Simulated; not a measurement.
# CH2Ga (doublet): PBE, r2SCAN, PBE0, B3LYP, wB97M-V, B2PLYP, RPA-PBE over vertical spin and charge gaps, cc-pVDZ, part 2 of 3

Gaussian basis; cc-pVDZ, all electrons in the functionals, frozen cores in the correlation of double hybrids and RPA. Earlier steps stand in the parts before.

## (12) PBE0, charge 1, singlet

File in.yaml:

```yaml
crystal:
  periodic: [false, false, false]
  atoms:
    - {symbol: C, position_ang: [0.000000, 0.001437, 1.708594]}
    - {symbol: Ga, position_ang: [0.000000, -0.000051, -0.265616]}
    - {symbol: H, position_ang: [0.000000, 1.379029, -1.003372]}
    - {symbol: H, position_ang: [0.000000, -1.392627, -0.982695]}
basis:
  gaussian: {orbitals: cc-pVDZ}
total_charge: 1
magnetization: {spin_polarized: true, initial_magnetization: 0}
hamiltonian: {xc: {name: PBE0}}
output: {orbitals: {seedname: orbitals}}
```

Launch:

```
dft run in.yaml --threads 1 --pin off --events-out ev --progress --plain --max-ram 4096MiB --backend cpu
```

Output, cut to the lines that bear on the results:

```text
Functional definition: PBE0
  name "PBE0"
  cite "Adamo & Barone, J. Chem. Phys. 110, 6158 (1999) doi:10.1063/1.478522"
  cite "Perdew, Burke & Ernzerhof, Phys. Rev. Lett. 77, 3865 (1996) doi:10.1103/PhysRevLett.77.3865"
  parent pbe
[...]
541 factors; integrals over basis functions are off by at most 7.6e-4 eV
[...]
mean field -53422.69738801 eV, -1963.2479178045 hartree, gradient 5.7e-6 eV, S^2 0.888680; 7 other end points of the search recorded, 0 dependent functions left out
reference -53422.69741525 eV, -1963.2479188054 hartree; 19, 19 occupied and 32, 32 virtual orbitals, 541 factors
Total energy: -53422.69741525 eV, -1963.2479188054 hartree
```

It took 4.7 s on 1 thread of AMD EPYC 7R13, shared host.

From the report: ⟨S²⟩ of the determinant 0.889 (pure singlet: 0.00). The determinant is far from a pure spin state, so its energy mixes those of several spin states (harmless only where they are near-degenerate, as at dissociation).

From charge 0, doublet: +907.6 kJ/mol.

## (13) PBE0, charge 1, triplet

in.yaml: that of step 12 with these lines changed.

```diff
@@ -10,3 +10,3 @@
 total_charge: 1
-magnetization: {spin_polarized: true, initial_magnetization: 0}
+magnetization: {spin_polarized: true, initial_magnetization: 2}
 hamiltonian: {xc: {name: PBE0}}
```

Same command.

Output, cut to the lines that bear on the results:

```text
Functional definition: PBE0
  name "PBE0"
  cite "Adamo & Barone, J. Chem. Phys. 110, 6158 (1999) doi:10.1063/1.478522"
  cite "Perdew, Burke & Ernzerhof, Phys. Rev. Lett. 77, 3865 (1996) doi:10.1103/PhysRevLett.77.3865"
  parent pbe
[...]
541 factors; integrals over basis functions are off by at most 7.6e-4 eV
[...]
mean field -53422.97807019 eV, -1963.2582326845 hartree, gradient 3.4e-5 eV, S^2 2.019904; 3 other end points of the search recorded, 0 dependent functions left out
reference -53422.97809759 eV, -1963.2582336912 hartree; 20, 18 occupied and 31, 33 virtual orbitals, 541 factors
Total energy: -53422.97809759 eV, -1963.2582336912 hartree
```

Run time: 2 s. Hardware: 1 thread of AMD EPYC 7R13, shared host.

From the report: ⟨S²⟩ of the determinant 2.020 (pure triplet: 2.00).

From charge 0, doublet: +880.5 kJ/mol.

## (14) B3LYP, charge 0, doublet

in.yaml: that of step 13 with these lines changed.

```diff
@@ -9,5 +9,3 @@
   gaussian: {orbitals: cc-pVDZ}
-total_charge: 1
-magnetization: {spin_polarized: true, initial_magnetization: 2}
-hamiltonian: {xc: {name: PBE0}}
-output: {orbitals: {seedname: orbitals}}
+magnetization: {spin_polarized: true, initial_magnetization: 1}
+hamiltonian: {xc: {name: B3LYP}}
```

The command is unchanged.

Output, cut to the lines that bear on the results:

```text
Functional definition: B3LYP
  name "B3LYP"
  cite "Stephens, Devlin, Chabalowski & Frisch, J. Phys. Chem. 98, 11623 (1994) doi:10.1021/j100096a001"
  cite "Becke, Phys. Rev. A 38, 3098 (1988) doi:10.1103/PhysRevA.38.3098"
  cite "Lee, Yang & Parr, Phys. Rev. B 37, 785 (1988) doi:10.1103/PhysRevB.37.785"
  cite "Vosko, Wilk & Nusair, Can. J. Phys. 58, 1200 (1980) doi:10.1139/p80-159"
[...]
541 factors; integrals over basis functions are off by at most 7.6e-4 eV
[...]
mean field -53441.87394906 eV, -1963.9526434247 hartree, gradient 1.7e-5 eV, S^2 1.277129; 6 other end points of the search recorded, 0 dependent functions left out
reference -53441.87415643 eV, -1963.9526510455 hartree; 20, 19 occupied and 31, 32 virtual orbitals, 541 factors
Total energy: -53441.87415643 eV, -1963.9526510455 hartree
```

Run time: 4.9 s. Hardware: 1 thread of AMD EPYC 7R13, shared host.

From the report: ⟨S²⟩ of the determinant 1.277 (pure doublet: 0.75). The determinant is far from a pure spin state, so its energy mixes those of several spin states (harmless only where they are near-degenerate, as at dissociation).

## (15) B3LYP, charge 0, quartet

in.yaml: that of step 14 with these lines changed.

```diff
@@ -9,3 +9,3 @@
   gaussian: {orbitals: cc-pVDZ}
-magnetization: {spin_polarized: true, initial_magnetization: 1}
+magnetization: {spin_polarized: true, initial_magnetization: 3}
 hamiltonian: {xc: {name: B3LYP}}
```

Launched as before.

Output, cut to the lines that bear on the results:

```text
Functional definition: B3LYP
  name "B3LYP"
  cite "Stephens, Devlin, Chabalowski & Frisch, J. Phys. Chem. 98, 11623 (1994) doi:10.1021/j100096a001"
  cite "Becke, Phys. Rev. A 38, 3098 (1988) doi:10.1103/PhysRevA.38.3098"
  cite "Lee, Yang & Parr, Phys. Rev. B 37, 785 (1988) doi:10.1103/PhysRevB.37.785"
  cite "Vosko, Wilk & Nusair, Can. J. Phys. 58, 1200 (1980) doi:10.1139/p80-159"
[...]
541 factors; integrals over basis functions are off by at most 7.6e-4 eV
[...]
mean field -53441.96902897 eV, -1963.9561375468 hartree, gradient 7.6e-5 eV, S^2 3.753071; 0 other end points of the search recorded, 0 dependent functions left out
reference -53441.96924100 eV, -1963.9561453390 hartree; 21, 18 occupied and 30, 33 virtual orbitals, 541 factors
Total energy: -53441.96924100 eV, -1963.9561453390 hartree
```

It took 1.3 s on 1 thread of AMD EPYC 7R13, shared host.

From the report: ⟨S²⟩ of the determinant 3.753 (pure quartet: 3.75).

From charge 0, doublet: -9.2 kJ/mol.

## (16) B3LYP, charge 1, singlet

in.yaml: that of step 15 with these lines changed.

```diff
@@ -9,3 +9,4 @@
   gaussian: {orbitals: cc-pVDZ}
-magnetization: {spin_polarized: true, initial_magnetization: 3}
+total_charge: 1
+magnetization: {spin_polarized: true, initial_magnetization: 0}
 hamiltonian: {xc: {name: B3LYP}}
```

The command is unchanged.

Output, cut to the lines that bear on the results:

```text
Functional definition: B3LYP
  name "B3LYP"
  cite "Stephens, Devlin, Chabalowski & Frisch, J. Phys. Chem. 98, 11623 (1994) doi:10.1021/j100096a001"
  cite "Becke, Phys. Rev. A 38, 3098 (1988) doi:10.1103/PhysRevA.38.3098"
  cite "Lee, Yang & Parr, Phys. Rev. B 37, 785 (1988) doi:10.1103/PhysRevB.37.785"
  cite "Vosko, Wilk & Nusair, Can. J. Phys. 58, 1200 (1980) doi:10.1139/p80-159"
[...]
541 factors; integrals over basis functions are off by at most 7.6e-4 eV
[...]
mean field -53432.49337134 eV, -1963.6079135521 hartree, gradient 6.5e-6 eV, S^2 0.871344; 7 other end points of the search recorded, 0 dependent functions left out
reference -53432.49358950 eV, -1963.6079215691 hartree; 19, 19 occupied and 32, 32 virtual orbitals, 541 factors
Total energy: -53432.49358950 eV, -1963.6079215691 hartree
```

Wall time 4.3 s (1 thread of AMD EPYC 7R13, shared host).

From the report: ⟨S²⟩ of the determinant 0.871 (pure singlet: 0.00). The determinant is far from a pure spin state, so its energy mixes those of several spin states (harmless only where they are near-degenerate, as at dissociation).

From charge 0, doublet: +905.1 kJ/mol.

## (17) B3LYP, charge 1, triplet

in.yaml: that of step 16 with these lines changed.

```diff
@@ -10,3 +10,3 @@
 total_charge: 1
-magnetization: {spin_polarized: true, initial_magnetization: 0}
+magnetization: {spin_polarized: true, initial_magnetization: 2}
 hamiltonian: {xc: {name: B3LYP}}
```

Launched as before.

Output, cut to the lines that bear on the results:

```text
Functional definition: B3LYP
  name "B3LYP"
  cite "Stephens, Devlin, Chabalowski & Frisch, J. Phys. Chem. 98, 11623 (1994) doi:10.1021/j100096a001"
  cite "Becke, Phys. Rev. A 38, 3098 (1988) doi:10.1103/PhysRevA.38.3098"
  cite "Lee, Yang & Parr, Phys. Rev. B 37, 785 (1988) doi:10.1103/PhysRevB.37.785"
  cite "Vosko, Wilk & Nusair, Can. J. Phys. 58, 1200 (1980) doi:10.1139/p80-159"
[...]
541 factors; integrals over basis functions are off by at most 7.6e-4 eV
[...]
mean field -53432.72645764 eV, -1963.6164793153 hartree, gradient 1.8e-5 eV, S^2 2.012418; 3 other end points of the search recorded, 0 dependent functions left out
reference -53432.72667454 eV, -1963.6164872865 hartree; 20, 18 occupied and 31, 33 virtual orbitals, 541 factors
Total energy: -53432.72667454 eV, -1963.6164872865 hartree
```

Run time: 1.9 s. Hardware: 1 thread of AMD EPYC 7R13, shared host.

From the report: ⟨S²⟩ of the determinant 2.012 (pure triplet: 2.00).

From charge 0, doublet: +882.6 kJ/mol.

## (18) wB97M-V, charge 0, doublet

in.yaml: that of step 17 with these lines changed.

```diff
@@ -9,4 +9,4 @@
   gaussian: {orbitals: cc-pVDZ}
-total_charge: 1
-magnetization: {spin_polarized: true, initial_magnetization: 2}
-hamiltonian: {xc: {name: B3LYP}}
+magnetization: {spin_polarized: true, initial_magnetization: 1}
+hamiltonian: {xc: {name: wB97M-V}}
+output: {forces: true, orbitals: {seedname: orbitals}}
```

Launched as before.

Output:

```text
Functional definition: wB97M-V
  name "wB97M-V"
  cite "Mardirossian & Head-Gordon, J. Chem. Phys. 144, 214110 (2016) doi:10.1063/1.4952647"
  cite "Becke, J. Chem. Phys. 107, 8554 (1997) doi:10.1063/1.475007"
  cite "Vydrov & Van Voorhis, J. Chem. Phys. 133, 244103 (2010) doi:10.1063/1.3521275"
  # Of w^i u^j: cxij and so on, Table III.
  parameter omega = 0.3/bohr
  parameter cx = 0.15
  parameter cx01 = 1.007
  parameter cx10 = 0.259
  parameter css00 = 0.443
  parameter css04 = -1.437
  parameter css10 = -4.535
  parameter css20 = -3.390
  parameter css43 = 4.278
  parameter cos00 = 1.000
  parameter cos10 = 1.358
  parameter cos20 = 2.924
  parameter cos21 = -8.812
  parameter cos60 = -1.390
  parameter cos61 = 9.142
  parameter b = 6.0
  parameter c = 0.01
  gx(w, u) = 1 - cx + cx01*u + cx10*w
  gss(w, u) = css00 + css04*u^4 + css10*w + css20*w^2 + css43*w^4*u^3
  gos(w, u) = cos00 + cos10*w + (cos20 + cos21*u)*w^2 + (cos60 + cos61*u)*w^6
  exchange = spin_sum(e_x_unif_sr(omega)*gx(b97_w, b97_u_x)) + cx*exact_x_sr(omega) + exact_x_lr(omega)
  correlation = spin_sum(e_c_pw_mod_same_spin*gss(b97_w, b97_u_same))
      + integral(e_c_pw_mod_opposite_spin*gos(b97_w_opposite, b97_u_opposite)) + vv10(b, c)
541 factors; integrals over basis functions are off by at most 7.6e-4 eV
161 factors; integrals over basis functions are off by at most 1.5e-5 eV
mean field evaluation 1: about -53436.4107 eV, gradient 7.3e0 eV
mean field evaluation 2: about -53436.7439 eV, gradient 3.1e0 eV
mean field evaluation 4: about -53436.8195 eV, gradient 2.0e-1 eV
mean field evaluation 8: about -53436.8328 eV, gradient 3.0e-2 eV
mean field evaluation 16: about -53436.8329 eV, gradient 9.2e-5 eV
mean field evaluation 32: about -53436.7524 eV, gradient 9.7e-1 eV
mean field -53436.83711229 eV, -1963.7675430876 hartree, gradient 1.2e-5 eV, S^2 0.884432; 5 other end points of the search recorded, 0 dependent functions left out
the calculation of the forces begins
reference -53436.83715341 eV, -1963.7675445985 hartree; 20, 19 occupied and 31, 32 virtual orbitals, 541 factors
Total energy: -53436.83715341 eV, -1963.7675445985 hartree
Atom 0 at     0.000000     0.001437     1.708594 Å, force     0.000000     0.003535     0.215190 eV/Å
Atom 1 at     0.000000    -0.000051    -0.265616 Å, force     0.000000    -0.017407    -0.186537 eV/Å
Atom 2 at     0.000000     1.379029    -1.003372 Å, force    -0.000000    -0.058900    -0.015143 eV/Å
Atom 3 at     0.000000    -1.392627    -0.982695 Å, force    -0.000000     0.072772    -0.013509 eV/Å
Dipole moment:    -0.000000     0.001817    -0.281992 e Å
```

It took 24 s on 1 thread of AMD EPYC 7R13, shared host; peak memory 0.25 GiB.

From the report: ⟨S²⟩ of the determinant 0.884 (pure doublet: 0.75).

## (19) wB97M-V, charge 0, quartet

in.yaml: that of step 18 with these lines changed.

```diff
@@ -9,4 +9,4 @@
   gaussian: {orbitals: cc-pVDZ}
-magnetization: {spin_polarized: true, initial_magnetization: 1}
+magnetization: {spin_polarized: true, initial_magnetization: 3}
 hamiltonian: {xc: {name: wB97M-V}}
-output: {forces: true, orbitals: {seedname: orbitals}}
+output: {orbitals: {seedname: orbitals}}
```

The command is unchanged.

Output, cut to the lines that bear on the results:

```text
Functional definition: wB97M-V
  name "wB97M-V"
  cite "Mardirossian & Head-Gordon, J. Chem. Phys. 144, 214110 (2016) doi:10.1063/1.4952647"
  cite "Becke, J. Chem. Phys. 107, 8554 (1997) doi:10.1063/1.475007"
  cite "Vydrov & Van Voorhis, J. Chem. Phys. 133, 244103 (2010) doi:10.1063/1.3521275"
  # Of w^i u^j: cxij and so on, Table III.
[...]
  gx(w, u) = 1 - cx + cx01*u + cx10*w
[...]
541 factors; integrals over basis functions are off by at most 7.6e-4 eV
161 factors; integrals over basis functions are off by at most 1.5e-5 eV
[...]
mean field -53437.11534777 eV, -1963.7777680528 hartree, gradient 5.9e-5 eV, S^2 3.752401; 0 other end points of the search recorded, 0 dependent functions left out
reference -53437.11538875 eV, -1963.7777695587 hartree; 21, 18 occupied and 30, 33 virtual orbitals, 541 factors
Total energy: -53437.11538875 eV, -1963.7777695587 hartree
```

It took 5 s on 1 thread of AMD EPYC 7R13, shared host; peak memory 0.25 GiB.

From the report: ⟨S²⟩ of the determinant 3.752 (pure quartet: 3.75).

From charge 0, doublet: -26.8 kJ/mol.

## (20) wB97M-V, charge 1, singlet

in.yaml: that of step 19 with these lines changed.

```diff
@@ -9,3 +9,4 @@
   gaussian: {orbitals: cc-pVDZ}
-magnetization: {spin_polarized: true, initial_magnetization: 3}
+total_charge: 1
+magnetization: {spin_polarized: true, initial_magnetization: 0}
 hamiltonian: {xc: {name: wB97M-V}}
```

Same command.

Output, cut to the lines that bear on the results:

```text
Functional definition: wB97M-V
  name "wB97M-V"
  cite "Mardirossian & Head-Gordon, J. Chem. Phys. 144, 214110 (2016) doi:10.1063/1.4952647"
  cite "Becke, J. Chem. Phys. 107, 8554 (1997) doi:10.1063/1.475007"
  cite "Vydrov & Van Voorhis, J. Chem. Phys. 133, 244103 (2010) doi:10.1063/1.3521275"
  # Of w^i u^j: cxij and so on, Table III.
[...]
  gx(w, u) = 1 - cx + cx01*u + cx10*w
[...]
541 factors; integrals over basis functions are off by at most 7.6e-4 eV
161 factors; integrals over basis functions are off by at most 1.5e-5 eV
[...]
mean field -53427.41802798 eV, -1963.4213981238 hartree, gradient 1.5e-5 eV, S^2 0.740652; 8 other end points of the search recorded, 0 dependent functions left out
reference -53427.41806909 eV, -1963.4213996345 hartree; 19, 19 occupied and 32, 32 virtual orbitals, 541 factors
Total energy: -53427.41806909 eV, -1963.4213996345 hartree
```

Wall time 17 s (1 thread of AMD EPYC 7R13, shared host).

From the report: ⟨S²⟩ of the determinant 0.741 (pure singlet: 0.00). The determinant is far from a pure spin state, so its energy mixes those of several spin states (harmless only where they are near-degenerate, as at dissociation).

From charge 0, doublet: +908.8 kJ/mol.

## (21) wB97M-V, charge 1, triplet

in.yaml: that of step 20 with these lines changed.

```diff
@@ -10,3 +10,3 @@
 total_charge: 1
-magnetization: {spin_polarized: true, initial_magnetization: 0}
+magnetization: {spin_polarized: true, initial_magnetization: 2}
 hamiltonian: {xc: {name: wB97M-V}}
```

Launched as before.

Output, cut to the lines that bear on the results:

```text
Functional definition: wB97M-V
  name "wB97M-V"
  cite "Mardirossian & Head-Gordon, J. Chem. Phys. 144, 214110 (2016) doi:10.1063/1.4952647"
  cite "Becke, J. Chem. Phys. 107, 8554 (1997) doi:10.1063/1.475007"
  cite "Vydrov & Van Voorhis, J. Chem. Phys. 133, 244103 (2010) doi:10.1063/1.3521275"
  # Of w^i u^j: cxij and so on, Table III.
[...]
  gx(w, u) = 1 - cx + cx01*u + cx10*w
[...]
541 factors; integrals over basis functions are off by at most 7.6e-4 eV
161 factors; integrals over basis functions are off by at most 1.5e-5 eV
[...]
mean field -53427.81164040 eV, -1963.4358631133 hartree, gradient 2.1e-5 eV, S^2 2.010861; 3 other end points of the search recorded, 0 dependent functions left out
reference -53427.81168115 eV, -1963.4358646107 hartree; 20, 18 occupied and 31, 33 virtual orbitals, 541 factors
Total energy: -53427.81168115 eV, -1963.4358646107 hartree
```

Wall time 7 s (1 thread of AMD EPYC 7R13, shared host).

From the report: ⟨S²⟩ of the determinant 2.011 (pure triplet: 2.00).

From charge 0, doublet: +870.8 kJ/mol.

## (22) B2PLYP, charge 0, doublet

in.yaml: that of step 21 with these lines changed.

```diff
@@ -9,5 +9,4 @@
   gaussian: {orbitals: cc-pVDZ}
-total_charge: 1
-magnetization: {spin_polarized: true, initial_magnetization: 2}
-hamiltonian: {xc: {name: wB97M-V}}
-output: {orbitals: {seedname: orbitals}}
+magnetization: {spin_polarized: true, initial_magnetization: 1}
+hamiltonian: {xc: {name: B2PLYP}}
+correlation: {electrons: outside_noble_gas}
```

Same command.

Output, cut to the lines that bear on the results:

```text
Functional definition: B2PLYP
  name "B2PLYP"
  cite "Grimme, J. Chem. Phys. 124, 034108 (2006) doi:10.1063/1.2148954"
  cite "Becke, Phys. Rev. A 38, 3098 (1988) doi:10.1103/PhysRevA.38.3098"
  cite "Lee, Yang & Parr, Phys. Rev. B 37, 785 (1988) doi:10.1103/PhysRevB.37.785"
[...]
541 factors; integrals over basis functions are off by at most 7.6e-4 eV
[...]
mean field -53426.53356707 eV, -1963.3888947845 hartree, gradient 1.4e-6 eV, S^2 1.373995; 5 other end points of the search recorded, 0 dependent functions left out
15 core orbitals not correlated: weight in the atoms' cores, before any rotation towards them, 0.994 or more for the frozen orbitals, at most 0.006 for the correlated occupied ones
reference -53426.53369670 eV, -1963.3888995484 hartree; 5, 4 occupied and 31, 32 virtual orbitals, 541 factors
second order -4.41686399 eV of doubles, -0.00000000 eV of singles
Total energy: -53427.72624998 eV, -1963.4327250731 hartree
```

It took 6 s on 1 thread of AMD EPYC 7R13, shared host.

From the report: ⟨S²⟩ of the determinant 1.374 (pure doublet: 0.75). The determinant is far from a pure spin state, so its energy mixes those of several spin states (harmless only where they are near-degenerate, as at dissociation).

[end of part 2 of 3]
